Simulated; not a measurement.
# NiO, rocksalt type: a single point and what it writes

One self-consistent run on NiO, rocksalt type (a known structure type filled with other elements, at an estimated volume), nothing relaxed, to see whether it is a metal or has a gap, how the charge is shared and how far the cell is from equilibrium.

Program: an electronic-structure code. Level of theory: DFT, PBE, collinear spin, plane waves, PAW. These are calculated values, not measurements.

## (1) The cell

Symmetry: Fm-3m, No. 225, cubic system. Conventional cell: a = 4.203 Å, b = 4.203 Å, c = 4.203 Å, α = 90.00°, β = 90.00°, γ = 90.00°. Ni (site symmetry m-3m) has 6 O at 2.10 Å as nearest neighbours. Around O (site symmetry m-3m) lie 6 Ni at 2.10 Å.

Its coordinates follow in the input file.

It is a restart: the density comes from an earlier run on this cell. In it: Ni1 up. Earlier runs from 4 starts met this one state alone.

## (2) Self-consistent run

File input.yaml:

```yaml
crystal:
  lattice:
    - [0.0, 2.10145013, 2.10145013]
    - [2.10145013, 0.0, 2.10145013]
    - [2.10145013, 2.10145013, 0.0]
  atoms:
    - { symbol: Ni, position: [0.0, 0.0, 0.0], spin: 2.0 }
    - { symbol: O, position: [0.5, 0.5, 0.5] }
kpoints:
  mp_grid: { grid: [10, 10, 10], shift: [0, 0, 0] }
  band_path:
    path:
      - [0.0, 0.0, 0.0]
      - [0.5, 0.0, 0.5]
      - [0.625, 0.25, 0.625]
      - [0.375, 0.375, 0.75]
      - [0.0, 0.0, 0.0]
      - [0.5, 0.5, 0.5]
      - [0.5, 0.25, 0.75]
      - [0.5, 0.0, 0.5]
    npoints: 8
magnetization:
  spin_polarized: true
scf:
  occupations: { method: gaussian, width: 0.041 }
  lower_state_search: "off"
  max_iter: 200
hamiltonian:
  pseudopotentials: { kind: paw }
  xc: pbe
basis:
  ecutwfc: 420
  fft_grid_basis: typed
output:
  forces: true
  stress: true
  eigenvalues: true
  bader: true
  populations: true
  elf: true
  write_potential: true
  volumetric_format: npy
  dos:
    e_range: [-12, 8]
    de: 0.05
    projected: { site_lists: { Ni: [Ni], O: [O] } }
checkpoint:
  read: saved_state
```

Q: Predict the outcome of this session. Wanted: largest force; pressure; character; Bader charges; net moment; largest moment.

**Answer**, as computed:

```
                                                 quantity                        value
                                            largest force                   0.000 eV/Å
                                                 pressure                      1.9 GPa
           formation energy (elements from separate runs)                -0.49 eV/atom
                                                character                        metal
density of states, mean within 0.25 eV of the Fermi level         0.92 per eV per cell
                                            Bader charges          Ni +1.15, O -1.15 e
                                               net moment             1.81 μB per cell
                                           largest moment  1.49 μB on Ni (Bader basin)
```

It is a metal; within 0.25 eV of the Fermi level the density of states averages 0.92 per eV per cell, mostly Ni d (73 %) and O p (24 %). Semilocal functionals often make such open-shell compounds metallic where a U or a hybrid opens a gap. The pressure of 1.9 GPa says the cell is too small. Against the elements' reference phases (Ni fcc, O2 molecule; separate runs with the same functional) the formation energy is -0.49 eV per atom, which says nothing yet of rival compounds. By Bader's partition Ni gives up most (+1.15 e) and O takes most (-1.15 e).

Against the measured gap of NiO, 4.3 eV (quoted in “Local correlations, non-local screening, multiplets, and band formation in NiO”, 2012, arxiv:1210.6675), the calculated 0.00 eV is off by -4.30 eV. So large a miss can be the level of theory's own, or it may mean another phase, state or a wrong row. The calculation is for zero temperature, without spin-orbit coupling, at a pressure of 1.9 GPa, and reads a Kohn-Sham gap on the points sampled.

Caveats: a 3d oxide or halide that comes out metallic without a U or exact exchange, which may be an insulator in nature.

**Sources of the measured values.**

From “Local correlations, non-local screening, multiplets, and band formation in NiO”, 2012, arxiv:1210.6675, for a bulk crystal of NiO: band gap 4.3 eV.

The run behind this (2 atoms in its input) took 13 s of wall time on one thread (processor not recorded). The program was a development build.
